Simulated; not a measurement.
# Cu: a response run at many settings, part 4 of 4

The task, for Cu: find the equilibrium cell, tighten the relaxation for response calculations and vary one setting at a time.

DFT LDA, scalar-relativistic, plane waves, PAW. The steps go on from the part before.

## Step 11: Trial: at most 4 SCF cycles

The input, input.yaml:

```yaml
crystal:
  lattice:
    - [-1.427834344, 1.427834344, 1.3413077449]
    - [1.427834344, -1.427834344, 1.3413077449]
    - [1.427834344, 1.427834344, -1.3413077449]
  atoms:
    - { symbol: Cu, position: [0.0, 0.0, 0.0] }
basis:
  ecutwfc: 420
kpoints:
  mp_grid: { grid: [24, 24, 24] }
hamiltonian:
  xc: lda
scf:
  occupations: { method: fermi_dirac, width: 0.15 }
  max_iter: 4
output:
  forces: true
  stress: true
  eigenvalues: true
elastic:
  mode: relaxed_ion
  stencil: two_point
```

Run with:

```console
> dft run input.yaml --threads 1 --pin off --max-ram 3072MiB --backend cpu --events-out ev --progress --plain --runs-dir out
```

The log of the run:

```text
Warning: RAYON_NUM_THREADS=1 ignored (pool sized by the plan → 1); use --threads N
Engine: dft, x86_64-unknown-linux-gnu
Pseudopotentials: kind: paw
Pseudopotential: Cu, paw, valence charge 19, recommended cutoff 420 eV (normal), Cu.paw
Functional definition: SPW92
  exchange = slater_x
  correlation = pw_c
Crystal: 1 atoms, lattice volume = 10.938 Å³
Basis set: ecut = 420 eV, 209 PW (Γ)
Bands: 14, of which v1, the nominal top of the filled ones, is band 10 counted from 1 (9 counted from 0)
Symmetry: 16 space group operations
Space group: I4/mmm (ITA 139), of the structure as read, at distance tolerance 2.2e-5 Å
k-points: 1063 of 13824
Non-local potential: Cu, projectors of the file, l = 0: 3, l = 1: 2, l = 2: 3, l = 3: 1
PAW form: soft (Blöchl's): semilocal exchange-correlation on the pseudo side does not see the compensation charge
PAW frozen core: Cu, regenerated for the run's functional, and the local potential with it (the file was generated under x = pbe(κ = 0.804, μ = 0.2195149727645171), c = pbe(β = 0.06672455060314922))
PAW one-centre angular grid: Cu, 590 points (default); XC on 64 Gauss nodes
Initial density: superposition of atomic densities (neutral atoms: chi_scale 0, normalization atom), corrected by the library's trained network
Initial wavefunctions: pseudopotential atomic-orbital guess
Functional: x = slater, c = lda
SCF iter   1: F=—  HF=-6555.699966 eV  |F-HF|=—  |Δ(HF+E_count)|=         —  Δρ=2.45e-2  dr2=2.91e-2  ethr=1.77e-3  ⟨swp⟩=5.0  Hψ=74541  notcnv=0
preconditioner: auto → none  [metal: Δε(μ)=0.032 eV  Ē_g=18.063 eV  σ=0.150 eV  W_gap=0.05  n_scr=0 (ndim 8)  ℏωp=37.2 eV  f_vac=0.000  D(μ)=0.32/eV (n_scr^D=0)]
SCF iter   2: F=—  HF=-6555.692385 eV  |F-HF|=—  |Δ(HF+E_count)|=   7.58e-3  Δρ=2.05e-3  dr2=3.51e-4  ethr=1.53e-4  ⟨swp⟩=3.5  Hψ=103801  notcnv=0
SCF iter   3: F=—  HF=-6555.692319 eV  |F-HF|=—  |Δ(HF+E_count)|=   6.62e-5  Δρ=1.56e-3  dr2=6.95e-5  ethr=1.85e-6  ⟨swp⟩=2.6  Hψ=77953  notcnv=0
SCF iter   4: F=—  HF=-6555.692364 eV  |F-HF|=—  |Δ(HF+E_count)|=   4.44e-5  Δρ=3.23e-5  dr2=8.02e-8  ethr=3.66e-7  ⟨swp⟩=2.2  Hψ=71943  notcnv=0
Error: did not converge after 4 iterations: onsite_residual = 1.81e-7 (threshold 1.00e-13), under the density mixer `msr1`, which `scf.mixing.algorithm: auto` chose by the deck's other keys (type `scf.mixing.algorithm: msr1` to keep it); raise `scf.max_iter`, which need not help a stalled SCF, or adjust the mixing (`scf.mixing`) or, under a smearing, its width (`scf.occupations.width`, in either direction: another width is another result); this SCF holds its density and magnetisation to the symmetry operations that it keeps, and cannot end on a state that breaks one of them: if the state sought breaks one, re-run with `crystal.symmetry.detect: false`, without `crystal.symmetry.time_reversal: true`, on a non-collinear deck whose state breaks time reversal, with `crystal.symmetry.time_reversal: false` beside it (there exact exchange or a DFT+U term alone can polarise the run; a magnetic state wants starting moments), where the deck allows it (that run may end on another state, and need not converge either); the deck sets no `scf.convergence.dr2_threshold`, so that threshold comes from the default of an `elastic:` run, which is tighter than a plain SCF's — the other mixer that `auto` picks from is left to try (`scf.mixing.algorithm: broyden`); it can need more iterations, either can converge an SCF that the other leaves open, and the two can end on different states; the input reference at `scf.mixing.algorithm` says more, and from which start to try it
```

It took 17 s on 1 thread of Intel Xeon at 2.70GHz, shared host; peak memory 0.44 GiB.

The run did not reach its result, so its numbers are not used.

## Step 12: Trial: occupations fermi-dirac, width 0.5 eV

Changes to input.yaml since step 11:

```diff
@@ -14,4 +14,3 @@
 scf:
-  occupations: { method: fermi_dirac, width: 0.15 }
-  max_iter: 4
+  occupations: { method: fermi_dirac, width: 0.5 }
 output:
```

Run with:

```console
> dft run input.yaml --threads 1 --pin off --max-ram 3072MiB --backend cpu --events-out ev --progress --plain --runs-dir out
```

The log of the run, shortened:

```text
[...]
SCF converged after 9 iterations
Free energy (F): -6555.828397 eV
[...]
E sigma→0 (E₀):  -6555.651895 eV
Entropy (-TS):   -0.353002 eV (-353.002 meV/atom)
Fermi energy:    18.200261 eV
[...]
--- Forces (eV/Å), atoms counted from 1 ---
  atom   1  Cu     0.00000000     0.00000000    -0.00000000
[...]
--- Stress (GPa, compression-positive) ---
        2.050480      -0.000000       0.000000
[...]
  strain η (Voigt 12):  stress-route row diagonal C_66 = 137.76 GPa, energy-path curvature d²(F+E_count+ΔE)/dδ²/Ω₀ = 138.75 GPa
         δ    σ_12 (GPa)             F (eV)   n_scf  n_hpsi   n_pw
    -2.000e-3      -0.2755       -6555.8283775       5  439894    228   relax 0 steps, max|allowed force component| 0.00e0 eV/Å
     2.000e-3       0.2755       -6555.8283775       4  413293    228   relax 0 steps, max|allowed force component| 0.00e0 eV/Å
```

It took 3.3 min on 1 thread of Intel Xeon at 2.70GHz, shared host; peak memory 0.96 GiB.

## Step 13: Trial: strain amplitude 0.0002

Changes to input.yaml since step 12:

```diff
@@ -14,3 +14,3 @@
 scf:
-  occupations: { method: fermi_dirac, width: 0.5 }
+  occupations: { method: fermi_dirac, width: 0.15 }
 output:
@@ -22 +22,2 @@
   stencil: two_point
+  amplitude: 0.0002
```

Run with:

```console
> dft run input.yaml --threads 1 --pin off --max-ram 3072MiB --backend cpu --events-out ev --progress --plain --runs-dir out
```

The log of the run, shortened:

```text
[...]
SCF converged after 8 iterations
Free energy (F): -6555.692363 eV
[...]
E sigma→0 (E₀):  -6555.680967 eV
Entropy (-TS):   -0.022793 eV (-22.793 meV/atom)
Fermi energy:    18.054626 eV
[...]
--- Forces (eV/Å), atoms counted from 1 ---
  atom   1  Cu     0.00000000    -0.00000000     0.00000000
[...]
--- Stress (GPa, compression-positive) ---
        0.002583       0.000000       0.000000
[...]
  strain η (Voigt 12):  stress-route row diagonal C_66 = 133.72 GPa, energy-path curvature d²(F+E_count+ΔE)/dδ²/Ω₀ = 136.22 GPa
         δ    σ_12 (GPa)             F (eV)   n_scf  n_hpsi   n_pw
    -2.000e-4      -0.0267       -6555.6923636       4  379797    228   relax 0 steps, max|allowed force component| 0.00e0 eV/Å
     2.000e-4       0.0267       -6555.6923636       3  312053    228   relax 0 steps, max|allowed force component| 0.00e0 eV/Å
```

It took 2.7 min on 1 thread of Intel Xeon at 2.70GHz, shared host; peak memory 0.9 GiB.

## Step 14: The same with cutoff 800 eV

Changes to input.yaml since step 13:

```diff
@@ -8,3 +8,3 @@
 basis:
-  ecutwfc: 420
+  ecutwfc: 800
 kpoints:
@@ -22,2 +22 @@
   stencil: two_point
-  amplitude: 0.0002
```

Run with:

```console
> dft run input.yaml --threads 1 --pin off --max-ram 3072MiB --backend cpu --events-out ev --progress --plain --runs-dir out
```

The log of the run, shortened:

```text
[...]
SCF converged after 7 iterations
Free energy (F): -6555.694648 eV
[...]
E sigma→0 (E₀):  -6555.683252 eV
Entropy (-TS):   -0.022793 eV (-22.793 meV/atom)
Fermi energy:    18.053201 eV
[...]
--- Forces (eV/Å), atoms counted from 1 ---
  atom   1  Cu     0.00000000     0.00000000     0.00000000
[...]
--- Stress (GPa, compression-positive) ---
       -0.024805       0.000000       0.000000
[...]
  strain η (Voigt 12):  stress-route row diagonal C_66 = 133.77 GPa, energy-path curvature d²(F+E_count+ΔE)/dδ²/Ω₀ = 133.69 GPa
         δ    σ_12 (GPa)             F (eV)   n_scf  n_hpsi   n_pw
    -2.000e-3      -0.2675       -6555.6946298       6  466542    582   relax 0 steps, max|allowed force component| 0.00e0 eV/Å
     2.000e-3       0.2675       -6555.6946298       4  349762    582   relax 0 steps, max|allowed force component| 0.00e0 eV/Å
```

It took 5.1 min on 1 thread of Intel Xeon at 2.70GHz, shared host; peak memory 1.6 GiB.

## Step 15: The same with k mesh 2×2×2

Changes to input.yaml since step 14:

```diff
@@ -8,5 +8,5 @@
 basis:
-  ecutwfc: 800
+  ecutwfc: 420
 kpoints:
-  mp_grid: { grid: [24, 24, 24] }
+  mp_grid: { grid: [2, 2, 2] }
 hamiltonian:
```

Run with:

```console
> dft run input.yaml --threads 1 --pin off --max-ram 3072MiB --backend cpu --events-out ev --progress --plain --runs-dir out
```

The log of the run, shortened:

```text
[...]
SCF converged after 8 iterations
Free energy (F): -6553.360105 eV
[...]
E sigma→0 (E₀):  -6553.266997 eV
Entropy (-TS):   -0.186215 eV (-186.215 meV/atom)
Fermi energy:    17.326565 eV
[...]
--- Forces (eV/Å), atoms counted from 1 ---
  atom   1  Cu     0.00000000     0.00000000     0.00000000
[...]
--- Stress (GPa, compression-positive) ---
       39.673362       0.000000       0.000000
[...]
  strain η (Voigt 12):  stress-route row diagonal C_66 = 50.02 GPa, energy-path curvature d²(F+E_count+ΔE)/dδ²/Ω₀ = 70.50 GPa
         δ    σ_12 (GPa)             F (eV)   n_scf  n_hpsi   n_pw
    -2.000e-3      -0.1000       -6553.3600954       6    1229    220   relax 0 steps, max|allowed force component| 0.00e0 eV/Å
     2.000e-3       0.1000       -6553.3600954       5     897    220   relax 0 steps, max|allowed force component| 0.00e0 eV/Å
```

It took 2.5 s on 1 thread of Intel Xeon at 2.70GHz, shared host; peak memory 0.29 GiB.

## Step 16: The same with k mesh shifted by half a step

Changes to input.yaml since step 15:

```diff
@@ -10,3 +10,3 @@
 kpoints:
-  mp_grid: { grid: [2, 2, 2] }
+  mp_grid: { grid: [24, 24, 24], shift: [0.5, 0.5, 0.5] }
 hamiltonian:
```

Run with:

```console
> dft run input.yaml --threads 1 --pin off --max-ram 3072MiB --backend cpu --events-out ev --progress --plain --runs-dir out
```

The log of the run, shortened:

```text
Warning: RAYON_NUM_THREADS=1 ignored (pool sized by the plan → 1); use --threads N
[...]
[... 3 set-up lines as earlier in the session ...]
[...]
Crystal: 1 atoms, lattice volume = 10.938 Å³
Basis set: ecut = 420 eV, 209 PW (Γ)
Bands: 14, of which v1, the nominal top of the filled ones, is band 10 counted from 1 (9 counted from 0)
[... 1 set-up line as earlier in the session ...]
[...]
     2.000e-3       0.2356       -6555.6927960       4  664929    228   relax 0 steps, max|allowed force component| 0.00e0 eV/Å
  strain η (Voigt 12):  stress-route row diagonal C_66 = 137.35 GPa, energy-path curvature d²(F+E_count+ΔE)/dδ²/Ω₀ = 137.31 GPa
         δ    σ_12 (GPa)             F (eV)   n_scf  n_hpsi   n_pw
    -2.000e-3      -0.2747       -6555.6927934       5  415108    228   relax 0 steps, max|allowed force component| 0.00e0 eV/Å
     2.000e-3       0.2747       -6555.6927934       4  394062    228   relax 0 steps, max|allowed force component| 0.00e0 eV/Å
```

It took 2.5 min on 1 thread of Intel Xeon at 2.70GHz, shared host; peak memory 0.89 GiB.

## Step 17: The same with occupations gaussian, width 1.5 eV

Changes to input.yaml since step 16:

```diff
@@ -10,3 +10,3 @@
 kpoints:
-  mp_grid: { grid: [24, 24, 24], shift: [0.5, 0.5, 0.5] }
+  mp_grid: { grid: [24, 24, 24] }
 hamiltonian:
@@ -14,3 +14,4 @@
 scf:
-  occupations: { method: fermi_dirac, width: 0.15 }
+  occupations: { method: gaussian, width: 1.5 }
+  max_iter: 90
 output:
```

Run with:

```console
> dft run input.yaml --threads 1 --pin off --max-ram 3072MiB --backend cpu --events-out ev --progress --plain --runs-dir out
```

The log of the run, shortened:

```text
Warning: RAYON_NUM_THREADS=1 ignored (pool sized by the plan → 1); use --threads N
band count auto-derived: 15 (N_el = 19.0; filled up to band 10; 14 by the electrons, moments and atoms)
[...]
[... 3 set-up lines as earlier in the session ...]
[...]
Crystal: 1 atoms, lattice volume = 10.938 Å³
Basis set: ecut = 420 eV, 209 PW (Γ)
[...]
     2.000e-3       0.2386       -6555.8742179       5  817511    228   relax 0 steps, max|allowed force component| 0.00e0 eV/Å
  strain η (Voigt 12):  stress-route row diagonal C_66 = 138.56 GPa, energy-path curvature d²(F+E_count+ΔE)/dδ²/Ω₀ = 139.82 GPa
         δ    σ_12 (GPa)             F (eV)   n_scf  n_hpsi   n_pw
    -2.000e-3      -0.2771       -6555.8742149       5  416877    228   relax 0 steps, max|allowed force component| 0.00e0 eV/Å
     2.000e-3       0.2771       -6555.8742149       4  389529    228   relax 0 steps, max|allowed force component| 0.00e0 eV/Å
```

Run time: 2.7 min. Hardware: 1 thread of Intel Xeon at 2.70GHz, shared host; peak memory 0.95 GiB.

## Step 18: Cost and shift, setting by setting

The elastic coefficients (GPa), the largest shift from the reference and the CPU time:

| setting | C11 | C12 | C44 | C33 | C13 | C66 | largest shift (GPa) | CPU time |
| --- | --- | --- | --- | --- | --- | --- | --- | --- |
| reference settings | 168.5 | 201.6 | 113.3 | 202.8 | 182.3 | 133.8 | 0 | 2.5 min |
| collinear spin with fixed occupations | refused | – | – | – | – | – | – | 0.12 s |
| k mesh 28×28×28 | 170.4 | 200.2 | 114.6 | 202.0 | 182.3 | 134.5 | 1.9 | 4.3 min |
| at most 4 SCF cycles | not converged | – | – | – | – | – | – | 17 s |
| occupations fermi-dirac, width 0.5 eV | 172.2 | 201.9 | 118.3 | 204.8 | 182.0 | 137.8 | 5.1 | 3.3 min |
| strain amplitude 0.0002 | 168.4 | 201.6 | 113.2 | 202.2 | 182.0 | 133.7 | 0.6 | 2.7 min |
| cutoff 800 eV | 168.8 | 201.6 | 113.3 | 202.5 | 182.2 | 133.8 | 0.3 | 5.1 min |
| k mesh 2×2×2 | -25.0 | 487.8 | -584.7 | 168.0 | 292.5 | 50.0 | 698.0 | 2.5 s |
| k mesh shifted by half a step | 168.7 | 201.7 | 117.8 | 202.3 | 182.4 | 137.3 | 4.5 | 2.5 min |
| occupations gaussian, width 1.5 eV | 172.9 | 202.7 | 119.3 | 205.5 | 182.2 | 138.6 | 6.0 | 2.7 min |

## Step 19: Results

This closing draws on all 4 parts. Changes of volume or cell count from the first structure of part 1.

| quantity | value |
| --- | --- |
| relaxed cell (conventional) | a = 2.856 Å, b = 2.856 Å, c = 2.683 Å, α = 90.00°, β = 90.00°, γ = 90.00° |
| space group (0.01 Å) | I4/mmm (No. 139) |
| volume | 10.94 Å³/atom |
| C11, C12, C44 (relaxed-ion) | 169, 202, 113 GPa |
| C33, C13, C66 (relaxed-ion) | 203, 182, 134 GPa |
| settings tried | 9 |
| without a result | 2 |
| largest shift | 698.0 GPa (k mesh 2×2×2) |
| step 4, run with mp_grid.grid [1, 1, 1] (against step 3) | converged, 12 SCF cycles; not a sound result |
| step 7, run with dispersion d3bj, occupations.width 0.05, preconditioner kerker (against step 6) | -630.5 meV/atom; the pressure goes from 0.0 to -9.8 GPa |

**Reading.** The cell shrank by 4.5 % in volume on relaxing. 2 runs did not end normally (not converged, refused), so the aim is met only in part. A negative eigenvalue (-33.1 GPa) of the relaxed-ion tensor marks a strain that the crystal does not resist. Largest effect: k mesh 2×2×2 (698.0 GPa). Finer settings test the reference itself: k mesh 28×28×28 shifts it by 1.9 GPa. No result came from: collinear spin with fixed occupations (refused); at most 4 SCF cycles (not converged). For a metal these values are sensitive to the k mesh.
